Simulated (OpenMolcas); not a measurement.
# Fe²⁺ among point charges: CASSCF levels and susceptibility

Aim: the splitting of the states of Fe²⁺ in the field of 6 point charges, its lowest levels with spin-orbit coupling and its magnetic susceptibility.

The numbers are computed with OpenMolcas 26.06 (state-averaged CASSCF, spin-orbit coupling by RASSI with atomic mean-field integrals), except any that are marked as measured or tabulated.

1 further run of the same task is left out (it didn't finish).

### 1 The system

```
Species                           : Fe²⁺ (iron, Z = 26, 24 electrons)
Basis                             : ANO-RCC-VTZP [6s5p3d2f1g], 59 functions
Scalar Hamiltonian                : DKH2, point nucleus
Inactive shells                   : 1s 2s 2p 3s 3p
Active space                      : 6 electrons in 5 orbitals (3d)
Some configurations of this space : 3d⁶
Orbitals                          : optimised for each spin and parity, averaged over all roots
```

Outer shells as boxes (Hund's rule):

3d6
```
3d [↑↓][↑ ][↑ ][↑ ][↑ ]
```

The ion sits among 6 point charges of -2.2 e arranged as an octahedron (Oh), 2.13 Å from the ion. The active orbitals were held to one l.

Each step is its own input file, run in one work folder so that later steps find the files of earlier ones. Labels, J, g values, rates, χT and fits are worked out afterwards by a script from the matrices that RASSI stores. The input lists half of the charges; inversion (Group=XYZ) makes the rest.

### 2 Basis and integrals

Contents of a.inp:

```
&GATEWAY
Coord
1

Fe 0.0 0.0 0.0
Basis=ANO-RCC-VTZP
Group=XYZ
NoMove
AngMom=0.0 0.0 0.0
AMFI
XField
3 Angstrom 0
2.130000 0.000000 0.000000 -2.200000
0.000000 2.130000 0.000000 -2.200000
0.000000 0.000000 2.130000 -2.200000
&SEWARD
```

The run is started by

```console
OMP_NUM_THREADS=1 MOLCAS_MEM=1689 MOLCAS_PROJECT=a pymolcas a.inp > a.log
```

Standard output:

```text
Basis set label: FE.ANO-RCC...6S5P3D2F1G.

      Electronic valence basis set:
      ------------------
      Associated Effective Charge  26.000000 au
      Associated Actual Charge     26.000000 au
      Nuclear Model: Point charge

      Shell  nPrim  nBasis  Cartesian Spherical Contaminant
         s      21       6        X
         p      15       5        X
         d      10       3                 X
         f       6       2                 X
         g       4       1                 X
                  Relativistic Douglas-Kroll-Hess integrals:
                    - DKH order of Hamiltonian: 2
                    - DKH order of Properties : 0
                  Atomic mean-field integrals
```

### 3 Reference wave functions, quintets of even parity, 5 roots

Contents of a.inp:

```
&RASSCF
FileOrb=start.orb
Symmetry=1
Spin=5
nActEl=6 0 0
Inactive=3 6
Ras2=5 0
CIRoot=5 5 1
SDav=5
CIMx=300
Iter=120 100
PrWF=0.3
OrbListing=Nothing
MaxOrb=0
SupSym
1
15 4 5 6 7 8 12 13 14 15 16 17 18 19 20 21
0
>>> COPY $Project.JobIph JOB001
```

start.orb holds the contracted functions of the basis, ordered by shell, or the orbitals of the step before.

Standard output (excerpt; [...] marks lines left out):

```text
[...]
      Number of active orbitals                  5
[...]
      Spin quantum number                      2.0
[...]
      Active orbitals                            5   0
[...]
      Number of CSFs                             5
      Number of root(s) required                 5
[...]
      Convergence after 11 iterations
[...]
      Natural orbitals and occupation numbers for root  1
      sym 1:   1.000000   1.000000   1.000000   2.000000   1.000000
      Natural orbitals and occupation numbers for root  2
      sym 1:   2.000000   1.000000   1.000000   1.000000   1.000000
      Natural orbitals and occupation numbers for root  3
      sym 1:   1.000000   2.000000   1.000000   1.000000   1.000000
::    RASSCF root number  1 Total energy:  -1277.10067526
::    RASSCF root number  2 Total energy:  -1277.10067526
::    RASSCF root number  3 Total energy:  -1277.10067526
::    RASSCF root number  4 Total energy:  -1277.07936405
::    RASSCF root number  5 Total energy:  -1277.07936405
```

### 4 CASSCF: triplets of even parity, 45 roots

Contents of a.inp:

```
&RASSCF
FileOrb=start.orb
Symmetry=1
Spin=3
nActEl=6 0 0
Inactive=3 6
Ras2=5 0
CIRoot=45 45 1
SDav=45
CIMx=300
Iter=120 100
PrWF=0.3
OrbListing=Nothing
MaxOrb=0
SupSym
1
15 4 5 6 7 8 12 13 14 15 16 17 18 19 20 21
0
>>> COPY $Project.JobIph JOB002
```

The run is started by

```console
OMP_NUM_THREADS=1 MOLCAS_MEM=1689 MOLCAS_PROJECT=a pymolcas a.inp > a.log
```

Standard output (excerpt; [...] marks lines left out):

```text
[...]
      Number of active orbitals                  5
[...]
      Spin quantum number                      1.0
[...]
      Active orbitals                            5   0
[...]
      Number of CSFs                            45
      Number of root(s) required                45
[...]
      Convergence after  9 iterations
[...]
      Natural orbitals and occupation numbers for root  1
      sym 1:   0.209240   1.815930   1.115678   1.827142   1.032010
      Natural orbitals and occupation numbers for root  2
      sym 1:   1.123901   1.827610   0.219060   1.807731   1.021698
      Natural orbitals and occupation numbers for root  3
      sym 1:   1.827578   1.806362   1.019845   1.125395   0.220819
::    RASSCF root number  1 Total energy:  -1277.00685233
::    RASSCF root number  2 Total energy:  -1277.00685233
::    RASSCF root number  3 Total energy:  -1277.00685233
[...]
::    RASSCF root number 27 Total energy:  -1276.95413587
::    RASSCF root number 28 Total energy:  -1276.94995331
::    RASSCF root number 29 Total energy:  -1276.94995331
::    RASSCF root number 30 Total energy:  -1276.94995331
```

### 5 Reference wave functions, singlets of even parity, 50 roots

Contents of a.inp:

```
&RASSCF
FileOrb=start.orb
Symmetry=1
Spin=1
nActEl=6 0 0
Inactive=3 6
Ras2=5 0
CIRoot=50 50 1
SDav=50
CIMx=300
Iter=120 100
PrWF=0.3
OrbListing=Nothing
MaxOrb=0
SupSym
1
15 4 5 6 7 8 12 13 14 15 16 17 18 19 20 21
0
>>> COPY $Project.JobIph JOB003
```

Standard output (excerpt; [...] marks lines left out):

```text
[...]
      Number of active orbitals                  5
[...]
      Spin quantum number                      0.0
[...]
      Active orbitals                            5   0
[...]
      Number of CSFs                            50
      Number of root(s) required                50
[...]
      Convergence after  9 iterations
[...]
      Natural orbitals and occupation numbers for root  1
      sym 1:   1.902553   1.902553   0.146170   1.902553   0.146170
      Natural orbitals and occupation numbers for root  2
      sym 1:   1.932958   1.658698   0.742014   1.279123   0.387207
      Natural orbitals and occupation numbers for root  3
      sym 1:   1.764303   1.171165   0.286909   1.935282   0.842342
::    RASSCF root number  1 Total energy:  -1276.96988948
::    RASSCF root number  2 Total energy:  -1276.95944215
::    RASSCF root number  3 Total energy:  -1276.95944215
[...]
::    RASSCF root number 27 Total energy:  -1276.88231139
::    RASSCF root number 28 Total energy:  -1276.88231139
::    RASSCF root number 29 Total energy:  -1276.86430216
::    RASSCF root number 30 Total energy:  -1276.85997289
```

### 6 State interaction with spin-orbit coupling

Contents of a.inp:

```
&RASSI
NrOfJobIphs=3 5 45 50
1 2 3 4 5
1 2 3 4 5 6 7 8 9 10 11 12 13 14 15 16 17 18 19 20 21 22 23 24 25 26 27
28 29 30 31 32 33 34 35 36 37 38 39 40 41 42 43 44 45
1 2 3 4 5 6 7 8 9 10 11 12 13 14 15 16 17 18 19 20 21 22 23 24 25 26 27
28 29 30 31 32 33 34 35 36 37 38 39 40 41 42 43 44 45 46 47 48 49 50
IphNames
JOB001
JOB002
JOB003
EJob
SpinOrbit
DIPRint=1.0
SOCoupling=1000.0
Subsets=2
Property=9
'ANGMOM' 1 'ANGMOM' 2 'ANGMOM' 3 'MLTPL  1' 1 'MLTPL  1' 2 'MLTPL  1' 3
'AMFI' 1 'AMFI' 2 'AMFI' 3
SOProperty=3
'ANGMOM' 1 'ANGMOM' 2 'ANGMOM' 3
```

The run is started by

```console
OMP_NUM_THREADS=1 MOLCAS_MEM=1689 MOLCAS_PROJECT=a pymolcas a.inp > a.log
```

Standard output:

```text
SPIN-FREE ENERGIES:
  (Shifted by EMIN (a.u.) =      -1277.1006752565)

 SF State       Relative EMIN(au)   Rel lowest level(eV)    D:o, cm**(-1)      L_eff

     1             0.0000000000        0.0000000000              0.0000         2.0
     2             0.0000000000        0.0000000000              0.0000         2.0
     3             0.0000000000        0.0000000000              0.0000         2.0
     4             0.0213112023        0.5799073566           4677.2683         2.0
     5             0.0213112023        0.5799073566           4677.2683         2.0
     6             0.0938229282        2.5530519382          20591.7526         4.4
     7             0.0938229282        2.5530519382          20591.7526         4.4
     8             0.0938229282        2.5530519382          20591.7526         4.4
     9             0.1007795660        2.7423516949          22118.5581         4.8
    10             0.1007795660        2.7423516949          22118.5581         4.8
    11             0.1007795660        2.7423516949          22118.5581         4.8
    12             0.1071410808        2.9154573330          23514.7492         4.3
    13             0.1071410808        2.9154573330          23514.7492         4.3
    14             0.1071410808        2.9154573330          23514.7492         4.3
    15             0.1138432296        3.0978320930          24985.7009         4.9
    16             0.1138432296        3.0978320930          24985.7009         4.9
    17             0.1196557690        3.2559993473          26261.4058         2.8
    18             0.1196557690        3.2559993473          26261.4058         2.8
    19             0.1196557690        3.2559993473          26261.4058         2.8
    20             0.1226523814        3.3375413240          26919.0862         3.8
    21             0.1226523814        3.3375413240          26919.0862         3.8
    22             0.1226523814        3.3375413240          26919.0862         3.8
    23             0.1300216920        3.5380704824          28536.4629         3.0
    51             0.1307857775        3.5588623064          28704.1603         5.1
    25             0.1315028493        3.5783748261          28861.5394         3.9
    26             0.1315028493        3.5783748261          28861.5394         3.9
    24             0.1315028493        3.5783748261          28861.5394         3.9
    28             0.1317607938        3.5853938530          28918.1517         3.5
    29             0.1317607938        3.5853938530          28918.1517         3.5
    27             0.1317607938        3.5853938530          28918.1517         3.5
    31             0.1390014369        3.7824217883          30507.2891         4.1
    30             0.1390014369        3.7824217883          30507.2891         4.1
    52             0.1412331113        3.8431487421          30997.0850         5.5
    53             0.1412331113        3.8431487421          30997.0850         5.5
    54             0.1412331113        3.8431487421          30997.0850         5.5
    32             0.1465393845        3.9875397918          32161.6774         4.0
    33             0.1507219512        4.1013532297          33079.6447         3.6
    34             0.1507219512        4.1013532297          33079.6447         3.6
    35             0.1507219512        4.1013532297          33079.6447         3.6
    55             0.1517110293        4.1282674171          33296.7222         5.9
Eigenvalues of complex Hamiltonian:
   -----------------------------------
  (Shifted by EMIN (a.u.) =      -1277.1006752565)

 SO State       Relative EMIN(au)   Rel lowest level(eV)    D:o, cm**(-1)     J-value

     1            -0.0015590910        0.0000000000              0.0000         2.9
     2            -0.0015590910        0.0000000000              0.0000         3.3
     3            -0.0015590910        0.0000000000              0.0000         2.9
     4            -0.0007115490        0.0230627929            186.0140         2.5
     5            -0.0007115490        0.0230627929            186.0140         2.9
     6            -0.0006348539        0.0251497741            202.8466         2.3
     7            -0.0006348539        0.0251497741            202.8466         2.8
     8            -0.0006348539        0.0251497741            202.8466         2.8
     9             0.0005192405        0.0565542816            456.1410         2.2
    10             0.0007037097        0.0615739447            496.6274         2.0
    11             0.0007037097        0.0615739447            496.6274         2.0
    12             0.0007037097        0.0615739447            496.6274         2.1
    13             0.0008313065        0.0650460306            524.6316         1.6
    14             0.0008313065        0.0650460306            524.6316         2.0
    15             0.0008313065        0.0650460306            524.6316         2.0
    16             0.0212389382        0.6203659788           5003.5891         2.4
    17             0.0212832080        0.6215706203           5013.3051         2.3
    18             0.0212832080        0.6215706203           5013.3051         2.3
    19             0.0212832080        0.6215706203           5013.3051         2.3
    20             0.0213270344        0.6227631984           5022.9239         2.2
    21             0.0213270344        0.6227631984           5022.9239         2.3
    22             0.0213773760        0.6241330639           5033.9726         1.5
    23             0.0213773760        0.6241330639           5033.9726         2.4
    24             0.0213773760        0.6241330639           5033.9726         2.4
    25             0.0214272322        0.6254897202           5044.9148         2.1
    26             0.0928806780        2.5698370314          20727.1335         3.7
    27             0.0928806780        2.5698370324          20727.1335         4.2
    28             0.0930037999        2.5731873480          20754.1556         2.9
    29             0.0930037999        2.5731873488          20754.1556         4.3
    30             0.0930037999        2.5731873479          20754.1556         4.3
    31             0.0943648730        2.6102240341          21052.8766         3.3
    32             0.0943648730        2.6102240343          21052.8766         3.6
    33             0.0943648729        2.6102240333          21052.8766         3.6
    34             0.0943868750        2.6108227396          21057.7055         3.2
    35             0.1000621678        2.7652553249          22303.2883         4.6
    36             0.1003821040        2.7739612328          22373.5062         4.5
    37             0.1003821041        2.7739612336          22373.5062         4.5
    38             0.1003821041        2.7739612334          22373.5062         3.8
    39             0.1007544137        2.7840922941          22455.2187         3.7
    40             0.1007544137        2.7840922938          22455.2187         3.3
    41             0.1007544137        2.7840922937          22455.2187         3.7
Weights of the five most important spin-orbit-free states for each spin-orbit state.

 SO State  Total energy (au)           Spin-free states, spin, and weights
 -------------------------------------------------------------------------------------------------------
    1        -0.001559       2 2.0  0.3478    1 2.0  0.3421    3 2.0  0.3077    5 2.0  0.0013   23 1.0  0.0004
    2        -0.001559       3 2.0  0.3757    1 2.0  0.3114    2 2.0  0.3104    4 2.0  0.0016   23 1.0  0.0004
    3        -0.001559       1 2.0  0.3440    2 2.0  0.3394    3 2.0  0.3141    5 2.0  0.0012    4 2.0  0.0005
    4        -0.000712       3 2.0  0.6621    1 2.0  0.1656    2 2.0  0.1656    4 2.0  0.0029    5 2.0  0.0029
    5        -0.000712       2 2.0  0.4966    1 2.0  0.4966    5 2.0  0.0029    4 2.0  0.0029   28 1.0  0.0001
    6        -0.000635       3 2.0  0.7452    1 2.0  0.1252    2 2.0  0.1251    5 2.0  0.0037   29 1.0  0.0001
    7        -0.000635       2 2.0  0.6958    1 2.0  0.1746    3 2.0  0.1251    4 2.0  0.0028    5 2.0  0.0009
    8        -0.000635       1 2.0  0.6958    2 2.0  0.1746    3 2.0  0.1252    4 2.0  0.0028    5 2.0  0.0009
    9         0.000519       2 2.0  0.3287    3 2.0  0.3287    1 2.0  0.3287    5 2.0  0.0063    4 2.0  0.0063
   10         0.000704       3 2.0  0.3740    1 2.0  0.3157    2 2.0  0.3037    4 2.0  0.0042    5 2.0  0.0014
   11         0.000704       3 2.0  0.3740    2 2.0  0.3158    1 2.0  0.3037    4 2.0  0.0042    5 2.0  0.0014
   12         0.000704       1 2.0  0.3740    2 2.0  0.3740    3 2.0  0.2455    5 2.0  0.0056    7 1.0  0.0002
```

Time for these steps: 53 s (1 thread, shared host).

States without spin-orbit coupling:

```
state  degeneracy  E (cm-1)  free-ion L (%)
  5T2           3         0         D (100)
   5E           2      4677         D (100)
  3T1           3     20592          H (72)
  3T2           3     22119          H (86)
  3T1           3     23515          H (64)
   3E           2     24986          H (87)
  3T1           3     26261          P (65)
  3T2           3     26919          G (59)
  3A2           1     28536         F (100)
  1A1           1     28704          I (53)
  3T1           3     28862          F (41)
  3T2           3     28918          F (58)
   3E           2     30507          G (85)
  1T1           3     30997          I (70)
  3A1           1     32162         G (100)
  3T1           3     33080          G (59)
  1T2           3     33297          I (96)
   1E           2     35125          G (66)
  1A1           1     35803          I (45)
  1A2           1     36509          I (99)
  1T2           3     36659          I (82)
  1T1           3     36939          G (70)
  3T2           3     37443          D (97)
   1E           2     38770          I (63)
```

With spin-orbit coupling:

```csv
E (cm-1),Degeneracy,Label,2S+1
0.0,3,T2,5
186.0,2,E,5
202.8,3,T1,5
456.1,1,A1,5
496.6,3,T1,5
524.6,3,T2,5
5004,1,A2,5
5013,3,T2,5
5023,2,E,5
5034,3,T1,5
5045,1,A1,5
20727,2,E,3
20754,3,T2,3
21053,3,T1,3
21058,1,A1,3
22303,1,A2,3
22374,3,T2,3
22455,3,T1,3
22517,2,E,3
23763,2,E,3
23781,3,T1,3
23791,3,T2,3
23854,1,A1,3
25252,3,T1,3
```

The table of states holds 24 of 43 computed; the rest, higher up, is left out.

Powder χT (cm³ K/mol): 3.22 at 2 K, 3.26 at 5 K, 3.32 at 10 K, 3.45 at 20 K, 3.81 at 50 K, 4.18 at 100 K, 4.30 at 150 K, 4.30 at 200 K, 4.26 at 250 K, 4.21 at 300 K.

Orbitals of the lowest block (energies include the constant potential of the surroundings):

```
shell     space  energy (hartree)  mean occupation  ⟨r²⟩ (bohr²)
   1s  inactive         -261.0816            2.000       0.00455
   2s  inactive          -29.8350            2.000        0.0831
   2p  inactive          -24.9067            6.000        0.0677
   3s  inactive           -1.6474            2.000         0.759
   3p  inactive           -0.1622            6.000         0.872
   3d      RAS2                              6.000          1.46
```

### 7 Summary of results

| quantity | value |
| --- | --- |
| method | CASSCF |
| spin-free ground state | 5T2, 3-fold in its orbital part |
| first state of the same spin within the active space | 5E at 4680 cm⁻¹ |
| lowest level | 3-fold T2 |
| next level | 186.0 cm⁻¹ |
| χT at 300 K | 4.21 cm³ K/mol |
| effective moment at 300 K | 5.80 μB |

**Reading.** The spin-free ground state (5T2) comes to 100 % from free-ion D terms and keeps the highest spin of the shell. χT at 300 K is 4.21, against 3.01 cm³ K/mol for the spin alone, so orbital moment adds to it. An active space of the d shell alone favours high spin; real ions in strong fields can be low spin. The field of point charges can differ much from that of real complexes. With metal d orbitals alone active, the gaps between spin states are rough; where two lie within a few thousand cm-1, their order is open. Point charges carry no covalency, so the field is a model and not that of real ligands.

The OpenMolcas run behind this took 53 s of wall time on one thread (processor not recorded).
